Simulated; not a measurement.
# GePH₃+ (quartet): one geometry, many settings

Aim: run GePH₃+ (quartet) at one geometry under a spread of methods and options, and see what each costs and gives.

Method: the settings change from run to run; program: unnamed code, Gaussian basis.

28 further runs of the same task are left out: 13 that didn't finish, 15 set aside as unsound or not needed.

### Step 1. The geometry

The geometry is a PBE0/def2-TZVP stationary point (not a proven minimum) of the parent state, kept for this charge and spin. No spin-orbit coupling is included. The filled d shell of Ge may be among the frozen orbitals whatever the setting's name suggests; the logs give the count.

5 atoms, charge 1, spin multiplicity 4.

Atoms are counted from 1 here; the program's logs count them from 0.

Bond lengths: Ge1–P2 2.301 Å, Ge1–H3 1.555 Å, P2–H4 1.419 Å, P2–H5 1.419 Å. Angles: P2–Ge1–H3 114.3°, Ge1–P2–H4 99.5°, Ge1–P2–H5 99.5°, H4–P2–H5 94.2°.

As a file:

```xyz
5

Ge    0.0000    0.0592    0.7076
P     0.0000   -0.1466   -1.5837
H     0.0000   -1.2954    1.4708
H     1.0395    0.7664   -1.9000
H    -1.0395    0.7664   -1.9000
```

### Step 2. HF/cc-pVDZ

in.yaml reads:

```yaml
crystal:
  periodic: [false, false, false]
  atoms:
    - {symbol: Ge, position_ang: [0.000000, 0.059201, 0.707611]}
    - {symbol: P, position_ang: [0.000000, -0.146566, -1.583698]}
    - {symbol: H, position_ang: [0.000000, -1.295377, 1.470772]}
    - {symbol: H, position_ang: [1.039454, 0.766426, -1.900032]}
    - {symbol: H, position_ang: [-1.039454, 0.766426, -1.900032]}
basis:
  gaussian: {orbitals: cc-pVDZ}
total_charge: 1
magnetization: {spin_polarized: false, initial_magnetization: 3}
hamiltonian: {xc: hf}
accuracy: high
output: {orbitals: {seedname: orbitals}}
```

On the command line:

```bash
> dft run in.yaml --threads 1 --pin off --events-out ev --progress --plain --max-ram 2393MiB
```

Log:

```text
Functional definition: HF
  name "HF"
  cite "Fock, Z. Phys. 61, 126 (1930) doi:10.1007/BF01340294"
  parent pbe
  exchange = exact_x
  correlation = 0
1295 factors; integrals over basis functions are off by at most 4.5e-9 eV
mean field evaluation 1: about -65780.6135 eV, gradient 1.0e1 eV
mean field evaluation 2: about -65780.6232 eV, gradient 1.0e1 eV
mean field evaluation 4: about -65781.7332 eV, gradient 1.3e0 eV
mean field evaluation 8: about -65781.7785 eV, gradient 4.4e-3 eV
mean field evaluation 16: about -65774.4635 eV, gradient 7.8e0 eV
mean field -65781.77853613 eV, -2417.4357727119 hartree, gradient 4.5e-8 eV, S^2 3.750000; 1 other end points of the search recorded, 0 dependent functions left out
reference -65781.77853613 eV, -2417.4357727119 hartree; 26, 23 occupied and 34, 37 virtual orbitals, 1295 factors
Total energy: -65781.77853613 eV, -2417.4357727119 hartree
```

Wall time 3.4 s (1 thread of AMD EPYC, shared host).

### Step 3. CASSCF(3,5)/STO-3G

Edit in.yaml of step 2 so:

```diff
@@ -9,7 +9,7 @@
 basis:
-  gaussian: {orbitals: cc-pVDZ}
+  gaussian: {orbitals: STO-3G}
 total_charge: 1
 magnetization: {spin_polarized: false, initial_magnetization: 3}
-hamiltonian: {xc: hf}
-accuracy: high
-output: {orbitals: {seedname: orbitals}}
+correlation: {active_space: {window: {electrons: 3, orbitals: 5}}}
+scf: {lower_state_search: full}
+output: {forces: true}
```

The command is unchanged.

Log, cut to the lines that bear on the results:

```text
Functional definition: HF
  name "HF"
  cite "Fock, Z. Phys. 61, 126 (1930) doi:10.1007/BF01340294"
  parent pbe
[...]
309 factors; integrals over basis functions are off by at most 3.1e-5 eV
[...]
mean field -65038.19174267 eV, -2390.1094620735 hartree, gradient 2.1e-6 eV, S^2 3.750000; 5 other end points of the search recorded, 0 dependent functions left out
reference -65038.19174267 eV, -2390.1094620735 hartree; 26, 23 occupied and 4, 7 virtual orbitals, 309 factors
state -65038.19455532 eV, -2390.1095654363 hartree
[...]
Total energy: -65038.19455532 eV, -2390.1095654363 hartree
Atom 0 at     0.000000     0.059201     0.707611 Å, force    -0.000000    -2.688712     2.151242 eV/Å
Atom 1 at     0.000000    -0.146566    -1.583698 Å, force    -0.000000     3.475537     0.159412 eV/Å
Atom 2 at     0.000000    -1.295377     1.470772 Å, force    -0.000000     2.024455    -1.250957 eV/Å
Atom 3 at     1.039454     0.766426    -1.900032 Å, force    -0.398222    -1.405640    -0.529849 eV/Å
Atom 4 at    -1.039454     0.766426    -1.900032 Å, force     0.398222    -1.405640    -0.529849 eV/Å
Dipole moment:     0.000000     0.068191    -0.810182 e Å
```

Run time: 2 s. Hardware: 1 thread of AMD EPYC, shared host.

From the report: 10 determinants; active occupations 1.00, 1.00, 1.00, 0.00, 0.00.

### Step 4. BCCD on ROHF/cc-pVDZ

Edit in.yaml of step 3 so:

```diff
@@ -9,7 +9,7 @@
 basis:
-  gaussian: {orbitals: STO-3G}
+  gaussian: {orbitals: cc-pVDZ}
 total_charge: 1
 magnetization: {spin_polarized: false, initial_magnetization: 3}
-correlation: {active_space: {window: {electrons: 3, orbitals: 5}}}
-scf: {lower_state_search: full}
+correlation: {method: bccd, electrons: outside_noble_gas}
+scf: {omitted_lower_state_checks: [cluster_reference]}
 output: {forces: true}
```

Same command.

Log, cut to the lines that bear on the results:

```text
Functional definition: HF
  name "HF"
  cite "Fock, Z. Phys. 61, 126 (1930) doi:10.1007/BF01340294"
  parent pbe
[...]
651 factors; integrals over basis functions are off by at most 1.2e-3 eV
[...]
mean field -65781.77842197 eV, -2417.4357685164 hartree, gradient 8.7e-6 eV, S^2 3.750000; 0 other end points of the search recorded, 0 dependent functions left out
19 core orbitals not correlated: weight in the atoms' cores, before any rotation towards them, 0.999 or more for the frozen orbitals, at most 0.000 for the correlated occupied ones
reference -65781.77842197 eV, -2417.4357685164 hartree; 7, 4 occupied and 34, 37 virtual orbitals, 651 factors
second order -4.26031194 eV of doubles, -0.06924104 eV of singles
cycle   1  -5.08702686 eV  change   -7.6e-1 eV  update   7.0e-2
[...]
cycle  16  -5.37637646 eV  change   -5.5e-7 eV  update   7.4e-7
[...]
Total energy: -65787.15479843 eV, -2417.6333467071 hartree
Atom 0 at     0.000000     0.059201     0.707611 Å, force     0.000000    -0.518450     1.925456 eV/Å
Atom 1 at     0.000000    -0.146566    -1.583698 Å, force     0.000000     1.477651    -0.683549 eV/Å
Atom 2 at     0.000000    -1.295377     1.470772 Å, force    -0.000000     0.026327     0.028180 eV/Å
Atom 3 at     1.039454     0.766426    -1.900032 Å, force     0.369645    -0.492764    -0.635044 eV/Å
Atom 4 at    -1.039454     0.766426    -1.900032 Å, force    -0.369645    -0.492764    -0.635044 eV/Å
Dipole moment:     0.000000     0.001313    -0.664554 e Å
Checks for a lower state left out: cluster_reference
```

It took 10 s on 1 thread of AMD EPYC, shared host.

From the report: correlation -5.3764 eV; largest double amplitude 0.04.

### Step 5. CCSD(T)/def2-SVP

Edit in.yaml of step 4 so:

```diff
@@ -9,7 +9,7 @@
 basis:
-  gaussian: {orbitals: cc-pVDZ}
+  gaussian: {orbitals: def2-SVP, point_charges: [{charge: 1.00, position_ang: [5.181, -0.813, -0.985]}]}
 total_charge: 1
 magnetization: {spin_polarized: false, initial_magnetization: 3}
-correlation: {method: bccd, electrons: outside_noble_gas}
+hamiltonian: {xc: {name: PBE}}
+correlation: {method: ccsd_t, electrons: outside_noble_gas, diis_vectors: 12}
 scf: {omitted_lower_state_checks: [cluster_reference]}
-output: {forces: true}
```

The command is unchanged.

Log, cut to the lines that bear on the results:

```text
Functional definition: PBE
  name "PBE"
  cite "Perdew, Burke & Ernzerhof, Phys. Rev. Lett. 77, 3865 (1996) doi:10.1103/PhysRevLett.77.3865"
  parent pbe
[...]
628 factors; integrals over basis functions are off by at most 1.3e-3 eV
[...]
mean field -65818.07206137 eV, -2418.7695351639 hartree, gradient 7.7e-6 eV, S^2 3.750000; 2 other end points of the search recorded, 0 dependent functions left out
19 core orbitals not correlated: weight in the atoms' cores, before any rotation towards them, 0.999 or more for the frozen orbitals, at most 0.000 for the correlated occupied ones
reference -65768.93192159 eV, -2416.9636683351 hartree; 7, 4 occupied and 39, 42 virtual orbitals, 628 factors
second order -4.71354354 eV of doubles, -0.44033368 eV of singles
cycle   1  -5.73707510 eV  change   -5.8e-1 eV  update   6.3e-2
[...]
cycle  12  -5.99220639 eV  change    3.5e-6 eV  update   1.0e-5
perturbative correction -0.17372227 eV, -0.0063841755 hartree
Total energy: -65775.09785025 eV, -2417.1902620340 hartree
Checks for a lower state left out: cluster_reference
```

It took 6 s on 1 thread of AMD EPYC, shared host.

From the report: correlation -6.1659 eV; T1 0.036; largest double amplitude 0.03. The orbitals are Kohn-Sham ones, so correlation energy and T1 don't compare with those on Hartree-Fock orbitals.

### Step 6. CASSCF(5,4)/cc-pVDZ

in.yaml reads:

```yaml
crystal:
  periodic: [false, false, false]
  atoms:
    - {symbol: Ge, position_ang: [0.000000, 0.059201, 0.707611]}
    - {symbol: P, position_ang: [0.000000, -0.146566, -1.583698]}
    - {symbol: H, position_ang: [0.000000, -1.295377, 1.470772]}
    - {symbol: H, position_ang: [1.039454, 0.766426, -1.900032]}
    - {symbol: H, position_ang: [-1.039454, 0.766426, -1.900032]}
basis:
  gaussian: {orbitals: cc-pVDZ}
total_charge: 1
magnetization: {spin_polarized: false, initial_magnetization: 3}
correlation: {active_space: {window: {electrons: 5, orbitals: 4}}}
scf: {lower_state_search: off}
```

The command is unchanged.

Log:

```text
Functional definition: HF
  name "HF"
  cite "Fock, Z. Phys. 61, 126 (1930) doi:10.1007/BF01340294"
  parent pbe
  exchange = exact_x
  correlation = 0
these checks for a lower state are left out or cut short: stability, starts, cluster_reference, orbital_swaps, neighbouring_geometries, increment
651 factors; integrals over basis functions are off by at most 1.2e-3 eV
mean field evaluation 1: about -65780.6180 eV, gradient 1.0e1 eV
mean field evaluation 2: about -65780.6236 eV, gradient 1.0e1 eV
mean field evaluation 4: about -65781.7327 eV, gradient 1.3e0 eV
mean field evaluation 8: about -65781.7784 eV, gradient 4.4e-3 eV
mean field -65781.77842197 eV, -2417.4357685164 hartree, gradient 8.7e-6 eV, S^2 3.750000; 0 other end points of the search recorded, 0 dependent functions left out
reference -65781.77842197 eV, -2417.4357685164 hartree; 26, 23 occupied and 34, 37 virtual orbitals, 651 factors
state -65781.77842197 eV, -2417.4357685164 hartree
Total energy: -65781.77842197 eV, -2417.4357685164 hartree
Checks for a lower state left out: stability, starts, cluster_reference, orbital_swaps, neighbouring_geometries, increment
```

Run time: 1.5 s. Hardware: 1 thread of AMD EPYC, shared host.

From the report: 4 determinants; active occupations 2.00, 1.00, 1.00, 1.00. With so small a space the active step adds no correlation: the energy is the mean field's.

### Step 7. MP2 on UHF/def2-SVP

Edit in.yaml of step 6 so:

```diff
@@ -9,6 +9,7 @@
 basis:
-  gaussian: {orbitals: cc-pVDZ}
+  gaussian: {orbitals: def2-SVP}
 total_charge: 1
-magnetization: {spin_polarized: false, initial_magnetization: 3}
-correlation: {active_space: {window: {electrons: 5, orbitals: 4}}}
-scf: {lower_state_search: off}
+magnetization: {spin_polarized: true, initial_magnetization: 3}
+correlation: {method: mp2, electrons: outside_noble_gas}
+accuracy: high
+scf: {lower_state_search: full}
```

Same command.

Log, cut to the lines that bear on the results:

```text
Functional definition: HF
  name "HF"
  cite "Fock, Z. Phys. 61, 126 (1930) doi:10.1007/BF01340294"
  parent pbe
[...]
1269 factors; integrals over basis functions are off by at most 4.7e-9 eV
[...]
mean field -65772.63453748 eV, -2417.0997369596 hartree, gradient 1.3e-8 eV, S^2 3.760403; 7 other end points of the search recorded, 0 dependent functions left out
19 core orbitals not correlated: weight in the atoms' cores, before any rotation towards them, 1.000 or more for the frozen orbitals, at most 0.000 for the correlated occupied ones
reference -65772.63453748 eV, -2417.0997369596 hartree; 7, 4 occupied and 39, 42 virtual orbitals, 1269 factors
second order -4.24361689 eV of doubles, -0.00000000 eV of singles
Total energy: -65776.87815437 eV, -2417.2556870037 hartree
```

Run time: 11 s. Hardware: 1 thread of AMD EPYC, shared host.

From the report: ⟨S²⟩ of the determinant 3.760 (pure quartet: 3.75).

### Step 8. HF/6-31G*

Edit in.yaml of step 7 so:

```diff
@@ -9,7 +9,7 @@
 basis:
-  gaussian: {orbitals: def2-SVP}
+  gaussian: {orbitals: "6-31G*"}
 total_charge: 1
-magnetization: {spin_polarized: true, initial_magnetization: 3}
-correlation: {method: mp2, electrons: outside_noble_gas}
-accuracy: high
+magnetization: {spin_polarized: false, initial_magnetization: 3}
+hamiltonian: {xc: hf}
 scf: {lower_state_search: full}
+output: {forces: true, orbitals: {seedname: orbitals}}
```

Launched as before.

Log, cut to the lines that bear on the results:

```text
Functional definition: HF
  name "HF"
  cite "Fock, Z. Phys. 61, 126 (1930) doi:10.1007/BF01340294"
  parent pbe
[...]
571 factors; integrals over basis functions are off by at most 8.6e-4 eV
[...]
mean field -65774.22460211 eV, -2417.1581707568 hartree, gradient 1.2e-5 eV, S^2 3.750000; 5 other end points of the search recorded, 0 dependent functions left out
[...]
reference -65774.22460211 eV, -2417.1581707568 hartree; 26, 23 occupied and 34, 37 virtual orbitals, 571 factors
Total energy: -65774.22460211 eV, -2417.1581707568 hartree
Atom 0 at     0.000000     0.059201     0.707611 Å, force    -0.000000    -1.132432     1.899707 eV/Å
Atom 1 at     0.000000    -0.146566    -1.583698 Å, force    -0.000000     2.919067    -0.614667 eV/Å
Atom 2 at     0.000000    -1.295377     1.470772 Å, force     0.000000     0.486243    -0.190022 eV/Å
Atom 3 at     1.039454     0.766426    -1.900032 Å, force    -0.065550    -1.136439    -0.547509 eV/Å
Atom 4 at    -1.039454     0.766426    -1.900032 Å, force     0.065550    -1.136439    -0.547509 eV/Å
Dipole moment:     0.000000    -0.015084    -0.756006 e Å
```

Wall time 4.2 s (1 thread of AMD EPYC, shared host).

### Step 9. BCCD/def2-mTZVP

Edit in.yaml of step 8 so:

```diff
@@ -9,7 +9,7 @@
 basis:
-  gaussian: {orbitals: "6-31G*"}
+  gaussian: {orbitals: def2-mTZVP}
 total_charge: 1
 magnetization: {spin_polarized: false, initial_magnetization: 3}
-hamiltonian: {xc: hf}
-scf: {lower_state_search: full}
-output: {forces: true, orbitals: {seedname: orbitals}}
+hamiltonian: {xc: {name: r2SCAN}}
+correlation: {method: bccd, electrons: outside_noble_gas}
+accuracy: high
```

Launched as before.

Log, cut to the lines that bear on the results:

```text
Functional definition: r2SCAN
  name "r2SCAN"
  cite "Furness, Kaplan, Ning, Perdew & Sun, J. Phys. Chem. Lett. 11, 8208 (2020) doi:10.1021/acs.jpclett.0c02405"
  cite "Furness, Kaplan, Ning, Perdew & Sun, J. Phys. Chem. Lett. 11, 9248 (2020) doi:10.1021/acs.jpclett.0c03077"
  parent r2scan
[...]
1226 factors; integrals over basis functions are off by at most 4.7e-9 eV
[...]
mean field -65842.65151087 eV, -2419.6728132724 hartree, gradient 6.1e-8 eV, S^2 3.750000; 1 other end points of the search recorded, 0 dependent functions left out
19 core orbitals not correlated: weight in the atoms' cores, before any rotation towards them, 0.999 or more for the frozen orbitals, at most 0.000 for the correlated occupied ones
reference -65781.69426646 eV, -2417.4326758586 hartree; 7, 4 occupied and 41, 44 virtual orbitals, 1226 factors
second order -4.11114246 eV of doubles, -0.35610351 eV of singles
cycle   1  -5.00363979 eV  change   -5.4e-1 eV  update   6.6e-2
[...]
cycle  27  -5.25122124 eV  change   1.6e-10 eV  update  6.7e-10
Total energy: -65786.94548770 eV, -2417.6256546796 hartree
```

It took 23 s on 1 thread of AMD EPYC, shared host; peak memory 0.37 GiB.

From the report: correlation -5.2512 eV; largest double amplitude 0.04.

### Step 10. CCSDT on ROHF/6-31G

Edit in.yaml of step 9 so:

```diff
@@ -9,7 +9,6 @@
 basis:
-  gaussian: {orbitals: def2-mTZVP}
+  gaussian: {orbitals: 6-31G}
 total_charge: 1
 magnetization: {spin_polarized: false, initial_magnetization: 3}
-hamiltonian: {xc: {name: r2SCAN}}
-correlation: {method: bccd, electrons: outside_noble_gas}
-accuracy: high
+correlation: {method: ccsdt, electrons: outside_noble_gas}
+output: {forces: true}
```

Launched as before.

Log, cut to the lines that bear on the results:

```text
Functional definition: HF
  name "HF"
  cite "Fock, Z. Phys. 61, 126 (1930) doi:10.1007/BF01340294"
  parent pbe
[...]
877 factors; integrals over basis functions are off by at most 5.6e-8 eV
[...]
mean field -65771.53054444 eV, -2417.0591659635 hartree, gradient 8.3e-6 eV, S^2 3.750000; 1 other end points of the search recorded, 0 dependent functions left out
[...]
determinant -65771.53054444 eV, -2417.0591659635 hartree, with singles and doubles -65774.39556713 eV, -2417.1644536053 hartree
determinant -65769.12793674 eV, -2416.9708717590 hartree, with singles and doubles -65772.41006177 eV, -2417.0914876292 hartree
19 core orbitals not correlated: weight in the atoms' cores, before any rotation towards them, 0.998 or more for the frozen orbitals, at most 0.001 for the correlated occupied ones
reference -65771.53054444 eV, -2417.0591659635 hartree; 7, 4 occupied and 22, 25 virtual orbitals, 877 factors
second order -2.05410116 eV of doubles, -0.02644568 eV of singles
cycle   1  -2.58040414 eV  change   -5.0e-1 eV  update   6.6e-2
[...]
cycle  16  -2.92441350 eV  change   -6.3e-9 eV  update   1.1e-6
[...]
Total energy: -65774.45495794 eV, -2417.1666361774 hartree
Atom 0 at     0.000000     0.059201     0.707611 Å, force    -0.000000    -0.390235     2.718404 eV/Å
Atom 1 at     0.000000    -0.146566    -1.583698 Å, force     0.000000     1.079414    -1.165237 eV/Å
Atom 2 at     0.000000    -1.295377     1.470772 Å, force     0.000000    -0.116775     0.102382 eV/Å
Atom 3 at     1.039454     0.766426    -1.900032 Å, force     0.731585    -0.286202    -0.827774 eV/Å
Atom 4 at    -1.039454     0.766426    -1.900032 Å, force    -0.731585    -0.286202    -0.827774 eV/Å
Dipole moment:     0.000000     0.032815    -0.733591 e Å
```

It took 49 s on 1 thread of AMD EPYC, shared host; peak memory 0.54 GiB.

From the report: correlation -2.9244 eV; T1 0.018; largest double amplitude 0.06.

### Step 11. All runs side by side

Where basis and cores are those of an earlier UCCSDT(Q)/cc-pVDZ run (-65787.3656 eV), and the state is the same kind, the miss against it is given.

| level | correlated | functions | energy (eV) | from UCCSDT(Q) (meV) | time |
| --- | --- | --- | --- | --- | --- |
| HF/cc-pVDZ |  | 60 | -65781.7785 | 5587.1 | 3.4 s |
| CASSCF(3,5)/STO-3G |  | 30 | -65038.1946 |  | 2 s |
| BCCD on ROHF/cc-pVDZ | outside noble gas | 60 | -65787.1548 | 210.8 | 10 s |
| CCSD(T)/def2-SVP (beside a point charge, on PBE orbitals) | outside noble gas | 65 | -65775.0979 |  | 6 s |
| CASSCF(5,4)/cc-pVDZ |  | 60 | -65781.7784 | 5587.2 | 1.5 s |
| MP2 on UHF/def2-SVP | outside noble gas | 65 | -65776.8782 |  | 11 s |
| HF/6-31G* |  | 60 | -65774.2246 |  | 4.2 s |
| BCCD/def2-mTZVP (on r2SCAN orbitals) | outside noble gas | 67 | -65786.9455 |  | 23 s |
| CCSDT on ROHF/6-31G | outside noble gas | 48 | -65774.4550 |  | 49 s |

### Step 12. Results

| quantity | value |
| --- | --- |
| runs | 9 |
| quickest | CASSCF(5,4)/cc-pVDZ, 1.5 s |
| slowest | CCSDT on ROHF/6-31G, 49 s |

What this shows: Total energies in different bases, with other cores or another treatment of relativity can't be set against each other. CCSDT on ROHF/6-31G took 33 times as long as CASSCF(5,4)/cc-pVDZ; the jobs differ in more than the method. Hartree-Fock, CASSCF and CASCI lack dynamic correlation by design.
